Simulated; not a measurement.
**HfPdSe2: from a guess to a relaxed structure**

Aim: relax a trial structure of HfPdSe2 and see where it ends.

Method: DFT PBE, scalar-relativistic, plane waves, PAW.

**1. The starting structure**

The structure is tetragonal, space group P-4m2 (No. 115). Conventional cell: a = 4.213 Å, b = 4.213 Å, c = 5.945 Å, α = 90.00°, β = 90.00°, γ = 90.00°. Hf (site symmetry -4m2) is surrounded by 4 Se at 2.52 Å. Pd (site symmetry -4m2) has 4 Se at 2.64 Å as nearest neighbours. Around Se (site symmetry 2mm) lie 2 Hf at 2.52 Å and 2 Pd at 2.64 Å.

Coordinates:

```
CELL_PARAMETERS angstrom
4.21270 0.00000 0.00000
0.00000 4.21270 0.00000
0.00000 0.00000 5.94479
ATOMIC_POSITIONS crystal
Hf 0.50000 0.50000 0.00000
Pd 0.00000 0.00000 0.50000
Se 0.50000 0.00000 0.76848
Se 0.00000 0.50000 0.23153
```

Recipe of the guess: species swapped into a database cell of InGaAs2 (P-4m2, No. 115), with Pd on the In sites, Hf on the Ga sites and Se on the As sites. Lengths come from tabulated atomic sizes and are only a guess.

**2. A first look at the guess**

Contents of input.yaml:

```yaml
crystal:
  lattice:
    - [4.21269864, 0.0, 0.0]
    - [0.0, 4.21269864, 0.0]
    - [0.0, 0.0, 5.94478713]
  atoms:
    - { symbol: Hf, position: [0.5, 0.5, 0.0] }
    - { symbol: Pd, position: [0.0, 0.0, 0.5] }
    - { symbol: Se, position: [0.5, 0.0, 0.768475] }
    - { symbol: Se, position: [0.0, 0.5, 0.231525] }
basis:
  ecutwfc: 420
kpoints:
  mp_grid: { grid: [4, 4, 4] }
hamiltonian:
  xc: pbe
scf:
  occupations: { method: gaussian, width: 0.1 }
  lower_state_search: "off"
output:
  forces: true
  stress: true
  eigenvalues: true
```

On the command line:

```
$ dft run input.yaml --threads 1 --pin off --max-ram 2560MiB --backend cpu --events-out ev --progress --plain --runs-dir out
```

The program printed, shortened:

```text
Warning: RAYON_NUM_THREADS=1 ignored (pool sized by the plan → 1); use --threads N
[...]
Pseudopotentials: kind: paw
Pseudopotential: Hf, paw, valence charge 26, recommended cutoff 420 eV (normal), Hf.paw
Pseudopotential: Pd, paw, valence charge 18, recommended cutoff 420 eV (normal), Pd.paw
Pseudopotential: Se, paw, valence charge 16, recommended cutoff 420 eV (normal), Se.paw
Functional definition: PBE
[...]
Crystal: 4 atoms, lattice volume = 105.501 Å³
Basis set: ecut = 420 eV, 2039 PW (Γ), exchange–correlation on 60×60×80 points (8 copies of the dense FFT grid, shifted against one another)
Bands: 46, of which v1, the nominal top of the filled ones, is band 38 counted from 1 (37 counted from 0)
Symmetry: 8 space group operations
Space group: P-4m2 (ITA 115), of the structure as read, at distance tolerance 4.7e-5 Å
k-points: 18 of 64 (time reversal used)
[...]
SCF iter   1: F=—  HF=-33634.697722 eV  |F-HF|=—  |Δ(HF+E_count)|=         —  Δρ=3.99e-3  dr2=1.42e-2  ethr=1.77e-3  ⟨swp⟩=5.7  Hψ=2889  notcnv=0
[...]
SCF iter   9: F=-33634.696215 eV  HF=-33634.696214 eV  |F-HF|=2.80e-8  |Δ(HF+E_count)|=   2.07e-7  Δρ=3.53e-6  dr2=1.62e-8  ethr=1.32e-10  ⟨swp⟩=6.7  Hψ=3179  notcnv=0
[...]
SCF converged after 9 iterations
Free energy (F): -33634.696215 eV
[...]
E sigma→0 (E₀):  -33634.695941 eV
Entropy (-TS):   -0.000547 eV (-0.137 meV/atom)
Fermi energy:    10.704582 eV
[...]
--- Forces (eV/Å), atoms counted from 1 ---
  atom   1  Hf     0.00000000     0.00000000     0.00000000
  atom   2  Pd     0.00000000     0.00000000     0.00000000
  atom   3  Se     0.00000000     0.00000000    -1.09985495
  atom   4  Se     0.00000000     0.00000000     1.09985495
[...]
--- Stress (GPa, compression-positive) ---
       -0.049729       0.000000      -0.000000
        0.000000      -0.049729       0.000000
        0.000000       0.000000      -0.417243
  P = ⅓ Tr σ = -0.1722 GPa (-1.722 kbar)
--- Band table (eV; the first three rows and the last of 18) ---
[...]
```

Run time: 8.3 s. Hardware: 1 thread of Intel Xeon at 2.70GHz, shared host; peak memory 0.4 GiB.

From the probe: pressure -0.2 GPa, largest force 1.10 eV/Å, gap on this mesh 0.27 eV. A cheap, loose relaxation comes first.

**3. Coarse relaxation**

input.yaml, as its differences from that of step 2:

```diff
@@ -23 +23,6 @@
   eigenvalues: true
+relax:
+  adjacent_minimum: "off"
+  f_tol: 0.04
+  max_steps: 70
+  cell: { stress_tol: 0.4 }
```

On the command line:

```
$ dft run input.yaml --threads 1 --pin off --max-ram 2560MiB --backend cpu --events-out ev --progress --plain --runs-dir out
```

The program printed:

```text
Warning: RAYON_NUM_THREADS=1 ignored (pool sized by the plan → 1); use --threads N
Engine: dft, x86_64-unknown-linux-gnu
[... 5 set-up lines as earlier in the session ...]
  parameter kappa = 0.804
  parameter beta = 0.06672455060314922
  exchange = pbe_x(kappa = kappa, mu = beta*pi^2/3)
  correlation = pbe_c(beta = beta)
Crystal: 4 atoms, lattice volume = 105.501 Å³
Basis set: ecut = 420 eV, 2039 PW (Γ), exchange–correlation on 60×60×80 points (8 copies of the dense FFT grid, shifted against one another)
Bands: 46, of which v1, the nominal top of the filled ones, is band 38 counted from 1 (37 counted from 0)
[... 2 set-up lines as earlier in the session ...]
k-points: 18 of 64 (time reversal used)
Non-local potential: Hf, projectors of the file, l = 0: 3, l = 1: 2, l = 2: 2, l = 3: 3
Non-local potential: Pd, projectors of the file, l = 0: 2, l = 1: 2, l = 2: 2, l = 3: 1
Non-local potential: Se, projectors of the file, l = 0: 2, l = 1: 2, l = 2: 3, l = 3: 1
PAW form: soft (Blöchl's): semilocal exchange-correlation on the pseudo side does not see the compensation charge
PAW one-centre angular grid: Hf, 590 points (default); XC on 64 Gauss nodes
PAW one-centre angular grid: Pd, 590 points (default); XC on 64 Gauss nodes
PAW one-centre angular grid: Se, 590 points (default); XC on 64 Gauss nodes
Initial density: superposition of atomic densities (neutral atoms: chi_scale 0, normalization atom), corrected by the library's trained network
Initial wavefunctions: pseudopotential atomic-orbital guess
Functional: x = pbe(κ = 0.804, μ = 0.2195149727645171), c = pbe(β = 0.06672455060314922)
SCF iter   1: F=—  HF=-33634.697722 eV  |F-HF|=—  |Δ(HF+E_count)|=         —  Δρ=3.99e-3  dr2=1.42e-2  ethr=1.77e-3  ⟨swp⟩=5.7  Hψ=2889  notcnv=0
preconditioner: auto → Resta (q_TF=auto, 2.583 Å⁻¹)  ε∞=5.6  [insulator: Δε(μ)=0.308 eV  Ē_g=10.672 eV  σ=0.100 eV  W_gap=0.97  n_scr=28 (ndim 8)  ℏωp=22.9 eV  f_vac=0.139  D(μ)=0.07/eV (n_scr^D=0)  ε∞_Penn≈5.6]
SCF iter   2: F=—  HF=-33634.696735 eV  |F-HF|=—  |Δ(HF+E_count)|=   9.87e-4  Δρ=2.45e-3  dr2=5.11e-3  ethr=1.87e-5  ⟨swp⟩=1.9  Hψ=1235  notcnv=0  defer=1
SCF iter   3: F=—  HF=-33634.696553 eV  |F-HF|=—  |Δ(HF+E_count)|=   1.82e-4  Δρ=1.51e-3  dr2=4.15e-3  ethr=6.72e-6  ⟨swp⟩=2.0  Hψ=1442  notcnv=0  defer=1
SCF iter   4: F=—  HF=-33634.696177 eV  |F-HF|=—  |Δ(HF+E_count)|=   3.75e-4  Δρ=3.33e-4  dr2=1.10e-4  ethr=5.46e-6  ⟨swp⟩=2.0  Hψ=880  notcnv=0  defer=1
SCF iter   5: F=—  HF=-33634.696207 eV  |F-HF|=—  |Δ(HF+E_count)|=   2.97e-5  Δρ=1.32e-4  dr2=2.02e-5  ethr=1.45e-7  ⟨swp⟩=2.4  Hψ=1373  notcnv=0  defer=1
SCF iter   6: F=—  HF=-33634.696212 eV  |F-HF|=—  |Δ(HF+E_count)|=   5.31e-6  Δρ=4.81e-5  dr2=3.37e-6  ethr=2.66e-8  ⟨swp⟩=2.0  Hψ=1392  notcnv=0  defer=1
SCF iter   7: F=—  HF=-33634.696214 eV  |F-HF|=—  |Δ(HF+E_count)|=   1.57e-6  Δρ=2.21e-5  dr2=6.44e-7  ethr=4.44e-9  ⟨swp⟩=2.0  Hψ=1185  notcnv=0  defer=1
SCF iter   8: F=—  HF=-33634.696214 eV  |F-HF|=—  |Δ(HF+E_count)|=   2.67e-7  Δρ=1.18e-5  dr2=1.64e-7  ethr=8.48e-10  ⟨swp⟩=2.0  Hψ=1460  notcnv=0  defer=1
SCF iter   9: F=-33634.696215 eV  HF=-33634.696214 eV  |F-HF|=2.80e-8  |Δ(HF+E_count)|=   2.07e-7  Δρ=3.53e-6  dr2=1.62e-8  ethr=1.32e-10  ⟨swp⟩=8.3  Hψ=3456  notcnv=0
SCF 1 converged in 9 iterations: F = -33634.696215 eV  dr2 = 1.62e-8
relax step   1: F+E_penalty+E_count = -33634.69621451 eV  Δ(F+E_penalty+E_count) = +0.000e0 eV  max|allowed force component| = 1.100e0 eV/Å  Δτ_max = 0.0000 Å  P = -0.172 GPa  Ω = 105.501 Å³  (9 SCF iters, dr2 threshold 1.00e-7 eV, accepted)
Crystal: 4 atoms, lattice volume = 102.998 Å³
Basis set: ecut = 420 eV, 1955 PW (Γ), exchange–correlation on 60×60×80 points (8 copies of the dense FFT grid, shifted against one another)
Initial density: handed on by an earlier stage of this run
Initial wavefunctions: those handed on with the density
iter 1 solved again at ethr=1.48e-3 eV; its pass at ethr=3.10e-3 eV (dr2=1.13e0 eV) is discarded
SCF iter   1: F=—  HF=-33634.956840 eV  |F-HF|=—  |Δ(HF+E_count)|=         —  Δρ=2.29e-2  dr2=1.13e0  ethr=1.48e-3  ⟨swp⟩=1.0  Hψ=3808  notcnv=0
preconditioner: auto → LDOS  [insulator: Δε(μ)=0.202 eV  Ē_g=10.737 eV  σ=0.100 eV  W_gap=0.62  n_scr=28 (ndim 8)  ℏωp=23.1 eV  f_vac=0.133  D(μ)=1.12/eV (n_scr^D=2)  ε∞_Penn≈5.6  β→1.0]
SCF iter   2: F=—  HF=-33635.285145 eV  |F-HF|=—  |Δ(HF+E_count)|=   3.28e-1  Δρ=3.63e-2  dr2=3.21e0  ethr=1.48e-3  ⟨swp⟩=3.6  Hψ=1696  notcnv=0  recentre
preconditioner: auto → Resta (q_TF=auto, 2.594 Å⁻¹)  ε∞=5.5  [insulator: Δε(μ)=0.764 eV  Ē_g=10.931 eV  σ=0.100 eV  W_gap=1.00  n_scr=28 (ndim 8)  ℏωp=23.1 eV  f_vac=0.118  D(μ)=0.00/eV (n_scr^D=0)  ε∞_Penn≈5.5  β→0.5]
SCF iter   3: F=—  HF=-33634.815889 eV  |F-HF|=—  |Δ(HF+E_count)|=   4.69e-1  Δρ=4.76e-3  dr2=2.45e-2  ethr=1.48e-3  ⟨swp⟩=2.7  Hψ=1277  notcnv=0  defer=34
SCF iter   4: F=—  HF=-33634.830014 eV  |F-HF|=—  |Δ(HF+E_count)|=   1.41e-2  Δρ=8.83e-3  dr2=1.92e-1  ethr=3.22e-5  ⟨swp⟩=2.0  Hψ=1568  notcnv=0  defer=34
SCF iter   5: F=—  HF=-33634.813689 eV  |F-HF|=—  |Δ(HF+E_count)|=   1.63e-2  Δρ=1.71e-3  dr2=6.83e-3  ethr=3.22e-5  ⟨swp⟩=2.1  Hψ=1031  notcnv=0  defer=30
SCF iter   6: F=—  HF=-33634.813356 eV  |F-HF|=—  |Δ(HF+E_count)|=   3.33e-4  Δρ=7.59e-4  dr2=1.53e-3  ethr=8.99e-6  ⟨swp⟩=2.1  Hψ=996  notcnv=0  defer=28
SCF iter   7: F=—  HF=-33634.813131 eV  |F-HF|=—  |Δ(HF+E_count)|=   2.25e-4  Δρ=3.90e-4  dr2=3.88e-4  ethr=2.01e-6  ⟨swp⟩=2.0  Hψ=936  notcnv=0  defer=28
SCF iter   8: F=—  HF=-33634.813142 eV  |F-HF|=—  |Δ(HF+E_count)|=   1.10e-5  Δρ=3.98e-5  dr2=2.16e-6  ethr=5.11e-7  ⟨swp⟩=1.9  Hψ=857  notcnv=0  defer=28
SCF iter   9: F=—  HF=-33634.813145 eV  |F-HF|=—  |Δ(HF+E_count)|=   3.07e-6  Δρ=3.89e-5  dr2=4.09e-6  ethr=5.26e-10  ⟨swp⟩=10.5  Hψ=4097  notcnv=0
SCF iter  10: F=-33634.813145 eV  HF=-33634.813145 eV  |F-HF|=8.08e-9  |Δ(HF+E_count)|=   3.08e-7  Δρ=4.37e-6  dr2=3.51e-8  ethr=5.26e-10  ⟨swp⟩=4.5  Hψ=3164  notcnv=0
SCF 2 converged in 10 iterations: F = -33634.813145 eV  dr2 = 3.51e-8
relax step   2: F+E_penalty+E_count = -33634.81314453 eV  Δ(F+E_penalty+E_count) = -1.169e-1 eV  max|allowed force component| = 5.309e-1 eV/Å  Δτ_max = 0.1724 Å  P = -1.107 GPa  Ω = 102.998 Å³  energy of the carried Pulay correction = +4.342e-4 eV  (10 SCF iters, dr2 threshold 4.00e-7 eV, accepted)
Crystal: 4 atoms, lattice volume = 102.491 Å³
iter 1 solved again at ethr=2.35e-5 eV; its pass at ethr=3.10e-3 eV (dr2=1.79e-2 eV) is discarded
SCF iter   1: F=—  HF=-33634.847179 eV  |F-HF|=—  |Δ(HF+E_count)|=         —  Δρ=4.25e-3  dr2=1.68e-2  ethr=2.35e-5  ⟨swp⟩=1.0  Hψ=3471  notcnv=0
preconditioner: auto → Resta (q_TF=auto, 2.596 Å⁻¹)  ε∞=5.6  [insulator: Δε(μ)=0.201 eV  Ē_g=10.804 eV  σ=0.100 eV  W_gap=0.83  n_scr=28 (ndim 8)  ℏωp=23.2 eV  f_vac=0.128  D(μ)=0.39/eV (n_scr^D=0)  ε∞_Penn≈5.6]
SCF iter   2: F=—  HF=-33634.842721 eV  |F-HF|=—  |Δ(HF+E_count)|=   4.46e-3  Δρ=2.16e-3  dr2=4.83e-3  ethr=2.20e-5  ⟨swp⟩=2.0  Hψ=1031  notcnv=0
SCF iter   3: F=—  HF=-33634.841997 eV  |F-HF|=—  |Δ(HF+E_count)|=   7.24e-4  Δρ=1.44e-3  dr2=3.57e-3  ethr=6.35e-6  ⟨swp⟩=2.0  Hψ=1018  notcnv=0
SCF iter   4: F=—  HF=-33634.841649 eV  |F-HF|=—  |Δ(HF+E_count)|=   3.48e-4  Δρ=2.74e-4  dr2=8.09e-5  ethr=4.69e-6  ⟨swp⟩=2.0  Hψ=964  notcnv=0
SCF iter   5: F=—  HF=-33634.841711 eV  |F-HF|=—  |Δ(HF+E_count)|=   6.26e-5  Δρ=1.63e-4  dr2=3.32e-5  ethr=1.06e-7  ⟨swp⟩=2.0  Hψ=1489  notcnv=0
SCF iter   6: F=—  HF=-33634.841707 eV  |F-HF|=—  |Δ(HF+E_count)|=   4.84e-6  Δρ=4.44e-5  dr2=2.93e-6  ethr=4.37e-8  ⟨swp⟩=2.1  Hψ=1370  notcnv=0
SCF iter   7: F=—  HF=-33634.841708 eV  |F-HF|=—  |Δ(HF+E_count)|=   1.71e-6  Δρ=2.02e-5  dr2=7.07e-7  ethr=3.86e-9  ⟨swp⟩=2.0  Hψ=1422  notcnv=0
SCF iter   8: F=-33634.841709 eV  HF=-33634.841709 eV  |F-HF|=1.21e-8  |Δ(HF+E_count)|=   6.44e-7  Δρ=8.49e-6  dr2=1.17e-7  ethr=5.26e-10  ⟨swp⟩=5.7  Hψ=3513  notcnv=0
SCF 3 converged in 8 iterations: F = -33634.841709 eV  dr2 = 1.17e-7
relax step   3: F+E_penalty+E_count = -33634.84170888 eV  Δ(F+E_penalty+E_count) = -2.856e-2 eV  max|allowed force component| = 9.724e-3 eV/Å  Δτ_max = 0.0493 Å  P = -0.213 GPa  Ω = 102.491 Å³  energy of the carried Pulay correction = +5.235e-4 eV  (8 SCF iters, dr2 threshold 4.00e-7 eV, accepted)
Initial wavefunctions: pseudopotential atomic-orbital guess (no wavefunctions were taken with the density)
iter 1 solved again at ethr=1.13e-7 eV; its pass at ethr=3.10e-3 eV (dr2=8.61e-5 eV) is discarded
SCF iter   1: F=—  HF=-33634.841182 eV  |F-HF|=—  |Δ(HF+E_count)|=         —  Δρ=4.40e-5  dr2=4.52e-7  ethr=1.13e-7  ⟨swp⟩=3.0  Hψ=5094  notcnv=0
preconditioner: auto → Resta (q_TF=auto, 2.596 Å⁻¹)  ε∞=5.6  [insulator: Δε(μ)=0.206 eV  Ē_g=10.795 eV  σ=0.100 eV  W_gap=0.85  n_scr=28 (ndim 8)  ℏωp=23.2 eV  f_vac=0.130  D(μ)=0.38/eV (n_scr^D=0)  ε∞_Penn≈5.6]
SCF iter   2: F=—  HF=-33634.841185 eV  |F-HF|=—  |Δ(HF+E_count)|=   2.75e-6  Δρ=2.49e-5  dr2=3.09e-7  ethr=5.94e-10  ⟨swp⟩=2.4  Hψ=1542  notcnv=0
SCF iter   3: F=—  HF=-33634.841185 eV  |F-HF|=—  |Δ(HF+E_count)|=   6.21e-8  Δρ=1.31e-5  dr2=7.73e-8  ethr=4.07e-10  ⟨swp⟩=2.0  Hψ=1152  notcnv=0
SCF iter   4: F=—  HF=-33634.841185 eV  |F-HF|=—  |Δ(HF+E_count)|=   4.83e-8  Δρ=6.10e-6  dr2=5.49e-8  ethr=1.02e-10  ⟨swp⟩=2.1  Hψ=1497  notcnv=0
SCF iter   5: F=—  HF=-33634.841185 eV  |F-HF|=—  |Δ(HF+E_count)|=  6.69e-10  Δρ=1.66e-6  dr2=5.59e-9  ethr=7.22e-11  ⟨swp⟩=2.0  Hψ=1148  notcnv=0
SCF iter   6: F=-33634.841185 eV  HF=-33634.841185 eV  |F-HF|=9.82e-10  |Δ(HF+E_count)|=   3.13e-9  Δρ=7.87e-7  dr2=1.41e-9  ethr=3.37e-12  ⟨swp⟩=4.2  Hψ=2946  notcnv=0
SCF 4 converged in 6 iterations: F = -33634.841185 eV  dr2 = 1.41e-9
relax step   4: F+E_penalty+E_count = -33634.84118510 eV  Δ(F+E_penalty+E_count) = +5.238e-4 eV  max|allowed force component| = 9.889e-3 eV/Å  Δτ_max = 0.0000 Å  P = -0.211 GPa  Ω = 102.491 Å³  stress off target by 2.54e-1 GPa  SCF on the basis re-selected at this cell (its energy is not comparable with the rows above)  (6 SCF iters)
basis re-selected at this cell: Δ(F+E_penalty+E_count) = +5.238e-4 eV, ΔP = +0.002 GPa vs the last step (what re-selecting the basis moved, of the pressure what is left beyond the Pulay correction that the steps carried, after the strain that the cell walked since its last selection, with what the two solves' SCF thresholds leave and, on support functions, any second-order correction that the steps lacked; it is no measure of the basis error at this ecutwfc). This SCF's stress stands 2.54e-1 GPa from its target on what of the cell is left free (relax.cell.stress_tol is 4.00e-1 GPa) and its largest allowed force component is 9.89e-3 eV/Å (relax.f_tol is 4.00e-2 eV/Å): within both
SCF converged after 6 iterations
Free energy (F): -33634.841185 eV
Harris-Foulkes:  -33634.841185 eV  (|F-HF|=9.82e-10)
Internal energy: -33634.839302 eV  (E = F + TS)
E sigma→0 (E₀):  -33634.840243 eV
Entropy (-TS):   -0.001884 eV (-0.471 meV/atom)
Fermi energy:    11.324441 eV
--- Per-component energies (eV) ---
  E_band       = -1213.521634
  E_kinetic    = 1174.859539
  E_local      = -14281.950478  (includes V_loc(G=0)·N_el)
  E_nonlocal   = -2215.781863
  E_hartree    = 6625.731307
  E_xc         = -675.421252
  E_vxc        = -671.953313  (∫ρ·V_xc dr)
  E_paw        = -14502.118829  (= ΣΔE_a)
  E_vpaw       = 1529.843947  (= ΣTr[D̂ρ^β])
  E_aug_tail   = -0.000999  (compensation charges beyond the density's cutoff)
  E_ewald      = -9760.156726
  E_smearing   = -0.001884  (= −TS)
  E_closure    = -0.000000  (closes the sum)
  Σ components = -33634.841185   (vs F -33634.841185, Δ=0.00e0)
--- Forces (eV/Å), atoms counted from 1 ---
  atom   1  Hf    -0.00000000     0.00000000    -0.00000000
  atom   2  Pd     0.00000000     0.00000000     0.00000000
  atom   3  Se     0.00000000     0.00000000    -0.00988915
  atom   4  Se     0.00000000     0.00000000     0.00988915
  max |Σ_I F_I| component: 7.98e-17 eV/Å
--- Stress (GPa, compression-positive) ---
       -0.189870       0.000000       0.000000
        0.000000      -0.189870       0.000000
        0.000000       0.000000      -0.253939
  P = ⅓ Tr σ = -0.2112 GPa (-2.112 kbar)
--- Band table (eV; the first three rows and the last of 18) ---
  k-point 0: bands = ["-72.5246", "-52.2693", "-38.3376", "-38.3376", "-38.2646", "-37.1818", "-37.1797", "-37.1787", "-37.1787", "-37.1755", "-37.1755", "-37.1683", "-37.1682", "-37.1675", "-37.1674", "-21.0291", "-20.8876", "-20.8876", "-3.2278", "-2.5009", "-2.2465", "-2.2465", "-2.2212", "-2.1958", "-2.1958", "-2.1446", "-2.1414", "5.5144", "6.6504", "6.6504", "6.6754", "7.4327", "7.4327", "9.1199", "9.3079", "9.4785", "10.6993", "10.6993", "11.5559", "11.7753", "12.2478", "13.6190", "15.2914", "15.2914", "17.2181", "17.3483"]
  k-point 1: bands = ["-72.5246", "-52.2693", "-38.3376", "-38.3376", "-38.2647", "-37.1820", "-37.1796", "-37.1787", "-37.1787", "-37.1754", "-37.1754", "-37.1683", "-37.1682", "-37.1678", "-37.1671", "-21.0292", "-20.8876", "-20.8876", "-3.1340", "-2.5887", "-2.2465", "-2.2465", "-2.2212", "-2.1958", "-2.1958", "-2.1886", "-2.1121", "5.6007", "6.4040", "6.7281", "6.7281", "7.2668", "7.2668", "9.0774", "9.1272", "9.7060", "10.9570", "10.9570", "11.8449", "12.2275", "12.4262", "13.8650", "14.9487", "14.9487", "16.1963", "16.9312"]
  k-point 2: bands = ["-72.5246", "-52.2693", "-38.3376", "-38.3376", "-38.2647", "-37.1821", "-37.1795", "-37.1788", "-37.1788", "-37.1754", "-37.1754", "-37.1683", "-37.1683", "-37.1680", "-37.1669", "-21.0294", "-20.8876", "-20.8876", "-2.9776", "-2.7435", "-2.2465", "-2.2465", "-2.2212", "-2.2068", "-2.1958", "-2.1958", "-2.1042", "5.8535", "5.9803", "6.9203", "6.9203", "6.9945", "6.9945", "9.0182", "9.1346", "9.7386", "11.2374", "11.2374", "12.1655", "12.2073", "13.6387", "14.2535", "14.5909", "14.5909", "14.7126", "16.3301"]
  k-point 17: bands = ["-72.5245", "-52.2686", "-38.3369", "-38.3369", "-38.2643", "-37.1825", "-37.1815", "-37.1815", "-37.1797", "-37.1755", "-37.1743", "-37.1683", "-37.1683", "-37.1666", "-37.1666", "-21.0189", "-20.9214", "-20.9214", "-2.4853", "-2.4853", "-2.2552", "-2.2331", "-2.2331", "-2.2325", "-2.2243", "-2.1160", "-2.1160", "6.0470", "6.2859", "6.3726", "6.5842", "7.4994", "7.4994", "9.0906", "9.0906", "9.1707", "9.3857", "9.7356", "11.8180", "11.8180", "12.3799", "12.9017", "13.5244", "17.3525", "17.3525", "17.4081"]
--- Relaxed structure (3 steps of the walk, 3 accepted, 1 SCFs on fresh bases) ---
  F+E_penalty+E_count = -33634.84118510 eV   max|allowed force component| = 9.889e-3 eV/Å   (the final SCF, on the basis selected at the relaxed cell)
  cell:  # Å, volume = 102.4906 Å³
    - [4.187148111943661, 0.0, -3.4340913433556545e-33]
    - [0.0, 4.187148111943661, 0.0]
    - [-4.846048522764758e-33, 0.0, 5.845845976890911]
  atoms:
    - { symbol: Hf, position: [0.5, 0.5, 4.276423536147513e-50] }
    - { symbol: Pd, position: [-1.651535635147851e-33, 0.0, 0.49999999999999994] }
    - { symbol: Se, position: [0.5, 0.0, 0.7477617950395617] }
    - { symbol: Se, position: [-1.8344046328112814e-33, 0.5, 0.2522382049604382] }
```

It took 41 s on 1 thread of Intel Xeon at 2.70GHz, shared host; peak memory 0.43 GiB.

The steps of the relaxation:

```csv
step,energy from step 1 (eV/cell),largest force component (eV/Å),pressure (GPa),volume (Å³)
1,0.0000,1.0999,-0.17,105.50
2,-0.1169,0.5309,-1.11,103.00
3,-0.1455,0.0097,-0.21,102.49
4,-0.1450,0.0099,-0.21,102.49
```

Step 1 is the start. Step 4 repeats the geometry before it on a plane-wave basis chosen anew for that cell, so its energy need not be comparable with the rows above.

|  | before | after | change |
| --- | --- | --- | --- |
| a (Å) | 4.213 | 4.187 | -0.6 % |
| b (Å) | 4.213 | 4.187 | -0.6 % |
| c (Å) | 5.945 | 5.846 | -1.7 % |
| volume (Å³/atom) | 26.38 | 25.62 | -2.9 % |
| shortest distance (Å) | 2.516 | 2.546 | +1.2 % |
| space group (0.01 Å) | P-4m2 | P-4m2 | same |

Forces and stress were held to the start's 8 operations: a distortion of lower symmetry was not tested.

(Continued in part 2 of 2.)
